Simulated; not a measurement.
# MgO: a line through a two-coordinate scan

One line of a two-coordinate grid on MgO (P6_3mc, No. 186; 8 atoms in the cell): lattice constant a (and b) is varied, at lattice constant c = 10.416 Å.

Method: DFT PBEsol, scalar-relativistic, plane waves, PAW.

19 further runs of the same task are left out: 19 set aside as unsound or not needed. Runs told in other sessions of the task aren't counted.

**1. The starting structure**

Symmetry: P6_3mc, No. 186, hexagonal system. The conventional cell has a = 3.255 Å, b = 3.255 Å, c = 10.416 Å, α = 90.00°, β = 90.00°, γ = 120.00°. Mg (site symmetry 3m) has 4 O at 1.98 Å in its first shell of neighbours. Around Mg (site symmetry 3m) lie 4 O at 1.98 to 1.99 Å. Around O (site symmetry 3m) lie 4 Mg at 1.98 Å. O (site symmetry 3m) is surrounded by 4 Mg at 1.98 to 1.99 Å.

Structure file:

```xyz
8
Lattice="3.2554 0.0000 0.0000 -1.6277 2.8193 0.0000 0.0000 0.0000 10.4160" Properties=species:S:1:pos:R:3 pbc="T T T"
Mg    0.0000    1.8795   10.0993
Mg    0.0000    0.0000    2.3013
Mg    0.0000    0.0000    7.5094
Mg    1.6277    0.9398    4.8913
O     0.0000    1.8795    8.1237
O     0.0000    0.0000    5.5157
O     0.0000    0.0000    0.3077
O     1.6277    0.9398    2.9157
```

It goes back to an entry of the Materials Project, which need not be the stable form.

It is the result of an earlier relaxation at this level (volume 11.95 Å³/atom; gap on the mesh: 3.46 eV).

**2. What is varied**

The energy is mapped over the lattice constants a and c of the conventional cell.

First coordinate, lattice constant a (and b): 7 values from 3.093 to 3.418 Å. Second coordinate, lattice constant c: 7 values from 9.583 to 11.249 Å.

Nothing else is relaxed (fractional coordinates fixed). Energies count from the relaxed crystal. Points are written as (first, second).

**3. The run at (3.093 Å, 10.416 Å)**

input.yaml reads:

```yaml
crystal:
  lattice:
    - [3.0926, 0.0, 0.0]
    - [-1.5463, 2.6782701637, 0.0]
    - [0.0, 0.0, 10.4160299547]
  atoms:
    - { symbol: Mg, position: [0.3333333333, 0.6666666667, 0.9695925587] }
    - { symbol: Mg, position: [0.0, 0.0, 0.2209429155] }
    - { symbol: Mg, position: [0.0, 0.0, 0.7209429155] }
    - { symbol: Mg, position: [0.6666666667, 0.3333333333, 0.4695925587] }
    - { symbol: O, position: [0.3333333333, 0.6666666667, 0.7799203897] }
    - { symbol: O, position: [0.0, 0.0, 0.5295423161] }
    - { symbol: O, position: [0.0, 0.0, 0.0295423161] }
    - { symbol: O, position: [0.6666666667, 0.3333333333, 0.2799203897] }
basis:
  ecutwfc: 520.0
kpoints:
  mp_grid: { grid: [9, 9, 4] }
hamiltonian:
  xc: pbesol
  pseudopotentials: { kind: paw, paw: { folder: soft_1 } }
scf:
  occupations: { method: gaussian, width: 0.05 }
output:
  forces: true
  stress: true
  eigenvalues: true
```

Started as:

```console
$ dft run input.yaml --threads 2 --pin off --max-ram 4096MiB --backend cpu --events-out ev --progress --plain --runs-dir out
```

Standard output, cut to the lines that bear on the results:

```text
Warning: <dir> the record states the generating functional pbe (its physics header spells it `PBE`), which answers neither for hamiltonian.xc's functional nor for the pbesol family's — results may be inconsistent (PPs are generated against a specific XC)
[...]
Warning: RAYON_NUM_THREADS=2 ignored (pool sized by the plan → 2); use --threads N
[...]
Pseudopotentials: kind: paw
Pseudopotential: Mg, paw, valence charge 10, recommended cutoff 420 eV (normal), <dir>
Pseudopotential: O, paw, valence charge 6, recommended cutoff 420 eV (normal), <dir>
Functional definition: PBEsol
[...]
Crystal: 8 atoms, lattice volume = 86.274 Å³
Basis set: ecut = 520 eV, 2307 PW (Γ), exchange–correlation on 48×48×160 points (8 copies of the dense FFT grid, shifted against one another)
Bands: 40, of which v1, the nominal top of the filled ones, is band 32 counted from 1 (31 counted from 0)
Symmetry: 12 space group operations
Space group: P63mc (ITA 186), of the structure as read, at distance tolerance 4.4e-5 Å
k-points: 36 of 324 (time reversal used)
[...]
SCF iter   1: F=—  HF=-9902.657534 eV  |F-HF|=—  |Δ(HF+E_count)|=         —  Δρ=7.24e-2  dr2=3.84e0  ethr=3.10e-3  ⟨swp⟩=6.4  Hψ=6497  notcnv=0  defer=2
[...]
SCF iter   7: F=-9901.859085 eV  HF=-9901.859085 eV  |F-HF|=4.26e-8  |Δ(HF+E_count)|=   9.06e-7  Δρ=8.52e-6  dr2=5.69e-8  ethr=1.56e-10  ⟨swp⟩=8.3  Hψ=6822  notcnv=0
[...]
SCF converged after 7 iterations
Free energy (F): -9901.859085 eV
[...]
E sigma→0 (E₀):  -9901.859085 eV
Fermi energy:    7.480571 eV
[...]
--- Forces (eV/Å), atoms counted from 1 ---
  atom   1  Mg    -0.00000000    -0.00000000    -0.58552051
  atom   2  Mg    -0.00000000    -0.00000000    -0.64333882
  atom   3  Mg    -0.00000000     0.00000000    -0.64333882
  atom   4  Mg    -0.00000000     0.00000000    -0.58552051
  atom   5  O      0.00000000    -0.00000000     0.60902100
  atom   6  O      0.00000000    -0.00000000     0.61990894
  atom   7  O      0.00000000     0.00000000     0.61990894
  atom   8  O      0.00000000     0.00000000     0.60902100
[...]
--- Stress (GPa, compression-positive) ---
       21.156023       0.000000       0.000000
        0.000000      21.156023       0.000000
        0.000000       0.000000       5.299005
  P = ⅓ Tr σ = 15.8704 GPa (158.704 kbar)
--- Band table (eV; the first three rows and the last of 36) ---
[...]
```

Wall time 11 s (2 threads of Arm Neoverse N1, shared host); peak memory 0.38 GiB.

That is 70 meV/atom from the zero.

**4. The run at (3.147 Å, 10.416 Å)**

input.yaml: that of step 3 with these lines changed.

```diff
@@ -2,4 +2,4 @@
   lattice:
-    - [3.0926, 0.0, 0.0]
-    - [-1.5463, 2.6782701637, 0.0]
+    - [3.1469, 0.0, 0.0]
+    - [-1.57345, 2.7252953432, 0.0]
     - [0.0, 0.0, 10.4160299547]
```

Started as:

```console
$ dft run input.yaml --threads 2 --pin off --max-ram 4096MiB --backend cpu --events-out ev --progress --plain --runs-dir out
```

Standard output, cut to the lines that bear on the results:

```text
Warning: <dir> the record states the generating functional pbe (its physics header spells it `PBE`), which answers neither for hamiltonian.xc's functional nor for the pbesol family's — results may be inconsistent (PPs are generated against a specific XC)
[...]
Warning: RAYON_NUM_THREADS=2 ignored (pool sized by the plan → 2); use --threads N
[...]
Pseudopotentials: kind: paw
Pseudopotential: Mg, paw, valence charge 10, recommended cutoff 420 eV (normal), <dir>
Pseudopotential: O, paw, valence charge 6, recommended cutoff 420 eV (normal), <dir>
Functional definition: PBEsol
[...]
Crystal: 8 atoms, lattice volume = 89.330 Å³
Basis set: ecut = 520 eV, 2385 PW (Γ), exchange–correlation on 48×48×160 points (8 copies of the dense FFT grid, shifted against one another)
Bands: 40, of which v1, the nominal top of the filled ones, is band 32 counted from 1 (31 counted from 0)
Symmetry: 12 space group operations
Space group: P63mc (ITA 186), of the structure as read, at distance tolerance 4.5e-5 Å
k-points: 36 of 324 (time reversal used)
[...]
SCF iter   7: F=-9902.180965 eV  HF=-9902.180965 eV  |F-HF|=6.50e-8  |Δ(HF+E_count)|=   2.22e-6  Δρ=8.76e-6  dr2=6.92e-8  ethr=1.56e-10  ⟨swp⟩=8.4  Hψ=6855  notcnv=0
[...]
SCF converged after 7 iterations
Free energy (F): -9902.180965 eV
[...]
E sigma→0 (E₀):  -9902.180965 eV
Fermi energy:    7.034702 eV
[...]
--- Forces (eV/Å), atoms counted from 1 ---
  atom   1  Mg     0.00000000    -0.00000000    -0.34490200
  atom   2  Mg    -0.00000000    -0.00000000    -0.38316767
  atom   3  Mg     0.00000000     0.00000000    -0.38316767
  atom   4  Mg    -0.00000000     0.00000000    -0.34490200
  atom   5  O     -0.00000000    -0.00000000     0.36005084
  atom   6  O     -0.00000000    -0.00000000     0.36810363
  atom   7  O      0.00000000     0.00000000     0.36810363
  atom   8  O     -0.00000000     0.00000000     0.36005084
[...]
--- Stress (GPa, compression-positive) ---
       12.852305       0.000000      -0.000000
        0.000000      12.852305       0.000000
       -0.000000       0.000000       3.277546
  P = ⅓ Tr σ = 9.6607 GPa (96.607 kbar)
--- Band table (eV; the first three rows and the last of 36) ---
[...]
```

Run time: 12 s. Hardware: 2 threads of Arm Neoverse N1, shared host; peak memory 0.39 GiB.

On the map this point reads 29 meV/atom.

**5. The run at (3.201 Å, 10.416 Å)**

input.yaml: that of step 4 with these lines changed.

```diff
@@ -2,4 +2,4 @@
   lattice:
-    - [3.1469, 0.0, 0.0]
-    - [-1.57345, 2.7252953432, 0.0]
+    - [3.2011, 0.0, 0.0]
+    - [-1.60055, 2.7722339201, 0.0]
     - [0.0, 0.0, 10.4160299547]
```

Started as:

```console
$ dft run input.yaml --threads 2 --pin off --max-ram 4096MiB --backend cpu --events-out ev --progress --plain --runs-dir out
```

Standard output, cut to the lines that bear on the results:

```text
Warning: <dir> the record states the generating functional pbe (its physics header spells it `PBE`), which answers neither for hamiltonian.xc's functional nor for the pbesol family's — results may be inconsistent (PPs are generated against a specific XC)
[...]
Warning: RAYON_NUM_THREADS=2 ignored (pool sized by the plan → 2); use --threads N
[...]
Pseudopotentials: kind: paw
Pseudopotential: Mg, paw, valence charge 10, recommended cutoff 420 eV (normal), <dir>
Pseudopotential: O, paw, valence charge 6, recommended cutoff 420 eV (normal), <dir>
Functional definition: PBEsol
[...]
Crystal: 8 atoms, lattice volume = 92.434 Å³
Basis set: ecut = 520 eV, 2433 PW (Γ), exchange–correlation on 48×48×160 points (8 copies of the dense FFT grid, shifted against one another)
Bands: 40, of which v1, the nominal top of the filled ones, is band 32 counted from 1 (31 counted from 0)
Symmetry: 12 space group operations
Space group: P63mc (ITA 186), of the structure as read, at distance tolerance 4.5e-5 Å
k-points: 36 of 324 (time reversal used)
[...]
SCF iter   7: F=-9902.360174 eV  HF=-9902.360174 eV  |F-HF|=7.02e-8  |Δ(HF+E_count)|=   3.33e-6  Δρ=9.43e-6  dr2=8.49e-8  ethr=1.56e-10  ⟨swp⟩=8.7  Hψ=7225  notcnv=0
[...]
SCF converged after 7 iterations
Free energy (F): -9902.360174 eV
[...]
E sigma→0 (E₀):  -9902.360174 eV
Fermi energy:    6.638830 eV
[...]
--- Forces (eV/Å), atoms counted from 1 ---
  atom   1  Mg     0.00000000    -0.00000000    -0.15218735
  atom   2  Mg    -0.00000000    -0.00000000    -0.17089206
  atom   3  Mg     0.00000000     0.00000000    -0.17089206
  atom   4  Mg     0.00000000     0.00000000    -0.15218735
  atom   5  O     -0.00000000    -0.00000000     0.15934709
  atom   6  O     -0.00000000    -0.00000000     0.16382808
  atom   7  O      0.00000000     0.00000000     0.16382808
  atom   8  O     -0.00000000     0.00000000     0.15934709
[...]
--- Stress (GPa, compression-positive) ---
        5.872689       0.000000      -0.000000
        0.000000       5.872689       0.000000
       -0.000000       0.000000       1.529650
  P = ⅓ Tr σ = 4.4250 GPa (44.250 kbar)
--- Band table (eV; the first three rows and the last of 36) ---
[...]
```

Run time: 13 s. Hardware: 2 threads of Arm Neoverse N1, shared host; peak memory 0.39 GiB.

That is 7 meV/atom from the zero.

**6. Point (3.310 Å, 10.416 Å)**

input.yaml: that of step 5 with these lines changed.

```diff
@@ -2,4 +2,4 @@
   lattice:
-    - [3.2011, 0.0, 0.0]
-    - [-1.60055, 2.7722339201, 0.0]
+    - [3.3097, 0.0, 0.0]
+    - [-1.65485, 2.8662842789, 0.0]
     - [0.0, 0.0, 10.4160299547]
```

Started as:

```console
$ dft run input.yaml --threads 2 --pin off --max-ram 4096MiB --backend cpu --events-out ev --progress --plain --runs-dir out
```

Standard output, cut to the lines that bear on the results:

```text
Warning: <dir> the record states the generating functional pbe (its physics header spells it `PBE`), which answers neither for hamiltonian.xc's functional nor for the pbesol family's — results may be inconsistent (PPs are generated against a specific XC)
[...]
Warning: RAYON_NUM_THREADS=2 ignored (pool sized by the plan → 2); use --threads N
[...]
Pseudopotentials: kind: paw
Pseudopotential: Mg, paw, valence charge 10, recommended cutoff 420 eV (normal), <dir>
Pseudopotential: O, paw, valence charge 6, recommended cutoff 420 eV (normal), <dir>
Functional definition: PBEsol
[...]
Crystal: 8 atoms, lattice volume = 98.812 Å³
Basis set: ecut = 520 eV, 2667 PW (Γ), exchange–correlation on 50×50×160 points (8 copies of the dense FFT grid, shifted against one another)
Bands: 40, of which v1, the nominal top of the filled ones, is band 32 counted from 1 (31 counted from 0)
Symmetry: 12 space group operations
Space group: P63mc (ITA 186), of the structure as read, at distance tolerance 4.6e-5 Å
k-points: 36 of 324 (time reversal used)
[...]
SCF iter   7: F=-9902.365686 eV  HF=-9902.365686 eV  |F-HF|=5.80e-8  |Δ(HF+E_count)|=   4.99e-6  Δρ=9.94e-6  dr2=9.78e-8  ethr=1.56e-10  ⟨swp⟩=9.2  Hψ=7419  notcnv=0
[...]
SCF converged after 7 iterations
Free energy (F): -9902.365686 eV
[...]
E sigma→0 (E₀):  -9902.365686 eV
Fermi energy:    5.893319 eV
[...]
--- Forces (eV/Å), atoms counted from 1 ---
  atom   1  Mg     0.00000000    -0.00000000     0.11715749
  atom   2  Mg    -0.00000000    -0.00000000     0.13780149
  atom   3  Mg     0.00000000     0.00000000     0.13780149
  atom   4  Mg     0.00000000     0.00000000     0.11715749
  atom   5  O      0.00000000    -0.00000000    -0.12505358
  atom   6  O      0.00000000    -0.00000000    -0.12980321
  atom   7  O      0.00000000     0.00000000    -0.12980321
  atom   8  O      0.00000000     0.00000000    -0.12505358
[...]
--- Stress (GPa, compression-positive) ---
       -4.888876       0.000000      -0.000000
        0.000000      -4.888876       0.000000
       -0.000000       0.000000      -1.333581
  P = ⅓ Tr σ = -3.7038 GPa (-37.038 kbar)
--- Band table (eV; the first three rows and the last of 36) ---
[...]
```

Run time: 14 s. Hardware: 2 threads of Arm Neoverse N1, shared host; peak memory 0.41 GiB.

That is 6 meV/atom from the zero.

**7. Point (3.364 Å, 10.416 Å)**

input.yaml: that of step 6 with these lines changed.

```diff
@@ -2,4 +2,4 @@
   lattice:
-    - [3.3097, 0.0, 0.0]
-    - [-1.65485, 2.8662842789, 0.0]
+    - [3.3639, 0.0, 0.0]
+    - [-1.68195, 2.9132228558, 0.0]
     - [0.0, 0.0, 10.4160299547]
```

Started as:

```console
$ dft run input.yaml --threads 2 --pin off --max-ram 4096MiB --backend cpu --events-out ev --progress --plain --runs-dir out
```

Standard output, cut to the lines that bear on the results:

```text
Warning: <dir> the record states the generating functional pbe (its physics header spells it `PBE`), which answers neither for hamiltonian.xc's functional nor for the pbesol family's — results may be inconsistent (PPs are generated against a specific XC)
[...]
Warning: RAYON_NUM_THREADS=2 ignored (pool sized by the plan → 2); use --threads N
[...]
Pseudopotentials: kind: paw
Pseudopotential: Mg, paw, valence charge 10, recommended cutoff 420 eV (normal), <dir>
Pseudopotential: O, paw, valence charge 6, recommended cutoff 420 eV (normal), <dir>
Functional definition: PBEsol
[...]
Crystal: 8 atoms, lattice volume = 102.075 Å³
Basis set: ecut = 520 eV, 2775 PW (Γ), exchange–correlation on 54×54×160 points (8 copies of the dense FFT grid, shifted against one another)
Bands: 40, of which v1, the nominal top of the filled ones, is band 32 counted from 1 (31 counted from 0)
Symmetry: 12 space group operations
Space group: P63mc (ITA 186), of the structure as read, at distance tolerance 4.7e-5 Å
k-points: 36 of 324 (time reversal used)
[...]
SCF iter   8: F=-9902.223401 eV  HF=-9902.223401 eV  |F-HF|=1.00e-9  |Δ(HF+E_count)|=   9.22e-8  Δρ=3.22e-6  dr2=7.79e-9  ethr=1.56e-10  ⟨swp⟩=9.1  Hψ=5428  notcnv=0
[...]
SCF converged after 8 iterations
Free energy (F): -9902.223401 eV
[...]
E sigma→0 (E₀):  -9902.223401 eV
Fermi energy:    5.543824 eV
[...]
--- Forces (eV/Å), atoms counted from 1 ---
  atom   1  Mg    -0.00000000    -0.00000000     0.20407104
  atom   2  Mg     0.00000000    -0.00000000     0.24448606
  atom   3  Mg    -0.00000000     0.00000000     0.24448606
  atom   4  Mg     0.00000000     0.00000000     0.20407104
  atom   5  O     -0.00000000    -0.00000000    -0.21907478
  atom   6  O     -0.00000000    -0.00000000    -0.22944002
  atom   7  O     -0.00000000     0.00000000    -0.22944002
  atom   8  O     -0.00000000     0.00000000    -0.21907478
[...]
--- Stress (GPa, compression-positive) ---
       -8.945196       0.000000      -0.000000
        0.000000      -8.945196      -0.000000
       -0.000000       0.000000      -2.510303
  P = ⅓ Tr σ = -6.8002 GPa (-68.002 kbar)
--- Band table (eV; the first three rows and the last of 36) ---
[...]
```

It took 15 s on 2 threads of Arm Neoverse N1, shared host; peak memory 0.42 GiB.

Energy on the map's scale: 24 meV/atom.

**8. Results**

```
lattice constant a (and b) (Å)  step  energy (meV/atom)  slope (meV/atom per Å)  pressure (GPa)  band gap on the k-mesh (eV)  largest force on an atom (eV/Å)
                         3.093     3                 70                    −921            15.9                         4.10                             0.64
                         3.147     4                 29                    −569             9.7                         3.92                             0.38
                         3.201     5                  7                    −265             4.4                         3.69                             0.17
                         3.255     –                  0                       0             0.0                         3.46                             0.00
                         3.310     6                  6                     228            −3.7                         3.25                             0.14
                         3.364     7                 24                     424            −6.8                         3.05                             0.24
                         3.418     –                 52                     591            −9.4                         2.86                             0.33
```

Energies count from the relaxed crystal. Rows without a step come from runs not printed here or follow by symmetry. Slopes come from the forces (and the stress, where the cell changes), not from differences of energies.

What this shows: Of the points computed the energy is lowest at 3.255 Å, 0 meV/atom from the zero. A fit to energies and slopes at the lowest point and its two neighbours puts the minimum at 3.2554 Å, with a curvature of about 4500 meV/atom per Å². The highest point computed, at 3.093 Å, lies 70 meV/atom above the lowest. This is one cut through a surface in two coordinates; it holds the lowest point sampled, which need not be a minimum. A rigid map gives upper bounds: relaxing the other coordinates can only lower a point.

The gaps are Kohn-Sham values of a semilocal functional, not quasiparticle or optical gaps. Such gaps usually fall short of the measured ones.
